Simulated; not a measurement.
# C₃H₈Al radical: trial inputs and their diagnosis

Aim: try 3 inputs for C₃H₈Al radical as typed, read how each ends, and find what has to change.

Program: an electronic-structure code, Gaussian basis. Level of theory: the settings change from run to run. These are calculated values, not measurements.

## (1) The geometry

An earlier PBE0-D4 in a triple-zeta def2 set relaxation fixed the geometry.

SMILES `C[CH2][Al][CH3]`, 12 atoms, charge 0, spin multiplicity 2.

Atoms are counted from 1 here; the program's logs count them from 0.

Bond lengths: C1–C2 1.528 Å, C1–H5 1.094 Å, C1–H6 1.095 Å, C1–H7 1.093 Å, C2–Al3 1.983 Å, C2–H8 1.097 Å, C2–H9 1.098 Å, Al3–C4 1.971 Å, C4–H10 1.097 Å, C4–H11 1.097 Å, C4–H12 1.091 Å. Angles: C2–C1–H5 111.8°, C2–C1–H6 112.1°, C2–C1–H7 111.8°, H5–C1–H6 107.0°, H5–C1–H7 106.7°, H6–C1–H7 107.1°, C1–C2–Al3 114.8°, C1–C2–H8 110.8°, C1–C2–H9 110.7°, Al3–C2–H8 108.0°, Al3–C2–H9 107.5°, H8–C2–H9 104.5°, C2–Al3–C4 118.1°, Al3–C4–H10 109.6°, Al3–C4–H11 109.7°, Al3–C4–H12 114.1°, H10–C4–H11 106.8°, H10–C4–H12 108.1° and more.

## (2) Try 1

Input file in.yaml:

```yaml
crystal:
  periodic: [true, true, true]
  atoms:
    - {symbol: C, position_ang: [-0.991070, 1.133147, 0.219748]}
    - {symbol: C, position_ang: [-0.564219, 0.136934, 1.296809]}
    - {symbol: Al, position_ang: [0.713883, -1.251399, 0.686146]}
    - {symbol: C, position_ang: [1.357144, -1.168219, -1.175401]}
    - {symbol: H, position_ang: [-1.486411, 0.636320, -0.619048]}
    - {symbol: H, position_ang: [-1.688911, 1.883762, 0.605695]}
    - {symbol: H, position_ang: [-0.135762, 1.673311, -0.195396]}
    - {symbol: H, position_ang: [-1.437540, -0.370744, 1.725289]}
    - {symbol: H, position_ang: [-0.104137, 0.658215, 2.146476]}
    - {symbol: H, position_ang: [1.859571, -0.208992, -1.349373]}
    - {symbol: H, position_ang: [0.504533, -1.209771, -1.863838]}
    - {symbol: H, position_ang: [2.050020, -1.967562, -1.443109]}
basis:
  gaussian: {orbitals: aug-cc-pVTZ}
magnetization: {spin_polarized: true, initial_magnetization: 1}
hamiltonian: {xc: {name: BHLYP}}
output: {forces: true}
```

Run with:

```bash
$ dft run in.yaml --threads 4 --pin off --events-out ev --progress --plain --max-ram 10444MiB
```

What it wrote:

```text
Error: YAML parse error: error: line 2 column 3: crystal: missing field `lattice` (a structure is typed as `lattice` and `atoms`, a molecule's as `atoms` in Å alone, or read from a run's directory, `checkpoint`)
 --> <input>:2:3
  |
1 | crystal:
2 |   periodic: [true, true, true]
  |   ^ crystal: missing field `lattice` (a structure is typed as `lattice` and `atoms`, a molecule's as `atoms` in Å alone, or read from a run's directory, `checkpoint`)
3 |   atoms:
4 |     - {symbol: C, position_ang: [-0.991070, 1.133147, 0.219748]}
  |
```

Wall time 0.05 s (4 threads of AMD EPYC 9R45, shared host).

**Diagnosis.** Refused before any calculation. The molecule is marked periodic without a cell. To mend it, set periodic to false, or give a lattice.

## (3) Try 2

Input file in.yaml:

```yaml
crystal:
  periodic: [false, false, false]
  atoms:
    - {symbol: C, position_ang: [-2.093140, 2.393206, 0.464107]}
    - {symbol: C, position_ang: [-1.191631, 0.289205, 2.738860]}
    - {symbol: Al, position_ang: [1.507720, -2.642954, 1.449141]}
    - {symbol: C, position_ang: [2.866288, -2.467278, -2.482448]}
    - {symbol: H, position_ang: [-3.139299, 1.343907, -1.307429]}
    - {symbol: H, position_ang: [-3.566980, 3.978505, 1.279227]}
    - {symbol: H, position_ang: [-0.286729, 3.534033, -0.412676]}
    - {symbol: H, position_ang: [-3.036085, -0.783011, 3.643811]}
    - {symbol: H, position_ang: [-0.219937, 1.390150, 4.533358]}
    - {symbol: H, position_ang: [3.927415, -0.441392, -2.849875]}
    - {symbol: H, position_ang: [1.065573, -2.555037, -3.936426]}
    - {symbol: H, position_ang: [4.329643, -4.155491, -3.047847]}
basis:
  gaussian: {orbitals: "6-31++G**", nuclear_model: gaussian}
magnetization: {spin_polarized: true, initial_magnetization: 1}
hamiltonian: {xc: {name: r2SCAN0}, dispersion: d3bj}
accuracy: high
```

The command is unchanged.

What it wrote, shortened:

```text
Warning: the engine holds no damping parameters fitted to this dispersion correction and functional, so the run takes those fitted to r2scan0 beside the three-body term, which d3bj leaves out (hamiltonian.dispersion, under Limitations)
Functional definition: r2SCAN0
  name "r2SCAN0"
  cite "Bursch, Neugebauer, Ehlert & Grimme, J. Chem. Phys. 156, 134105 (2022) doi:10.1063/5.0086040"
  cite "Furness, Kaplan, Ning, Perdew & Sun, J. Phys. Chem. Lett. 11, 8208 (2020) doi:10.1021/acs.jpclett.0c02405"
  cite "Furness, Kaplan, Ning, Perdew & Sun, J. Phys. Chem. Lett. 11, 9248 (2020) doi:10.1021/acs.jpclett.0c03077"
  parent r2scan
[...]
2746 factors; integrals over basis functions are off by at most 8.2e-8 eV
[...]
mean field -9793.70307946 eV, -359.9119497599 hartree, gradient 8.9e-8 eV, S^2 5.869652; 9 other end points of the search recorded, 0 dependent functions left out
reference -9793.70310239 eV, -359.9119506024 hartree; 20, 19 occupied and 108, 109 virtual orbitals, 2746 factors
Total energy: -9793.77288562 eV, -359.9145150887 hartree
```

Run time: 47 s. Hardware: 4 threads of AMD EPYC 9R45, shared host; peak memory 0.94 GiB.

**Diagnosis.** The run converged, but a converged run isn't a right one. The geometry is stretched to more than twice its size. The shortest distance is 2.30 Å (C4–H12), against 1.09 Å in the relaxed molecule. Its energy is no property of the relaxed molecule. To mend it, use the relaxed coordinates.

## (4) Try 3

Input file in.yaml:

```yaml
crystal:
  periodic: [false, false, false]
  atoms:
    - {symbol: C, position_ang: [-0.991070, 1.133147, 0.219748]}
    - {symbol: C, position_ang: [-0.564219, 0.136934, 1.296809]}
    - {symbol: Al, position_ang: [0.713883, -1.251399, 0.686146]}
    - {symbol: C, position_ang: [1.357144, -1.168219, -1.175401]}
    - {symbol: H, position_ang: [-1.486411, 0.636320, -0.619048]}
    - {symbol: H, position_ang: [-1.688911, 1.883762, 0.605695]}
    - {symbol: H, position_ang: [-0.135762, 1.673311, -0.195396]}
    - {symbol: H, position_ang: [-1.437540, -0.370744, 1.725289]}
    - {symbol: H, position_ang: [-0.104137, 0.658215, 2.146476]}
    - {symbol: H, position_ang: [1.859571, -0.208992, -1.349373]}
    - {symbol: H, position_ang: [0.504533, -1.209771, -1.863838]}
    - {symbol: H, position_ang: [2.050020, -1.967562, -1.443109]}
basis:
  gaussian: {orbitals: cc-pVTZ-rifit}
total_charge: 1
hamiltonian: {xc: {name: PBE0-DH}}
accuracy: high
scf: {lower_state_search: full}
```

Same command.

What it wrote:

```text
Functional definition: PBE0-DH
  name "PBE0-DH"
  cite "Brémond & Adamo, J. Chem. Phys. 135, 024106 (2011) doi:10.1063/1.3604569"
  cite "Perdew, Burke & Ernzerhof, Phys. Rev. Lett. 77, 3865 (1996) doi:10.1103/PhysRevLett.77.3865"
  parameter a = 1/2
  parameter c = 1/8
  exchange = (1 - a)*pbe_x + a*exact_x
  correlation = (1 - c)*pbe_c + c*(mp2_os + mp2_ss)
Error: with its integrals the run needs 18.89 GiB of memory, and 10.19 GiB are given
refused for memory
```

Run time: 0.3 s. Hardware: 4 threads of AMD EPYC 9R45, shared host.

**Diagnosis.** Refused before any calculation. The set cc-pVTZ-rifit is made for fitting, not for orbitals. It also asks for charge 1 and multiplicity 1, another species or state than the molecule above. The message speaks of memory, but more memory would only let a meaningless calculation run. To mend it, name an orbital basis such as cc-pVTZ, and keep the fitting set for the fitting key, and set charge and spin to those of the species named.

## (5) Summary

| try | level | ended | cause | time |
| --- | --- | --- | --- | --- |
| 1 | BHLYP/aug-cc-pVTZ | refused | the molecule is marked periodic without a cell | 0.05 s |
| 2 | r2SCAN0/6-31++G** | converged | the geometry is stretched to more than twice its size | 47 s |
| 3 | PBE0-DH/cc-pVTZ-rifit | refused | the set cc-pVTZ-rifit is made for fitting, not for orbitals | 0.3 s |

In words: 2 refused, 1 converged. A refusal costs next to no computing time. The dangerous case is the input that converges on a wrong geometry, charge, spin, basis or grid: often only a look at the input shows it.
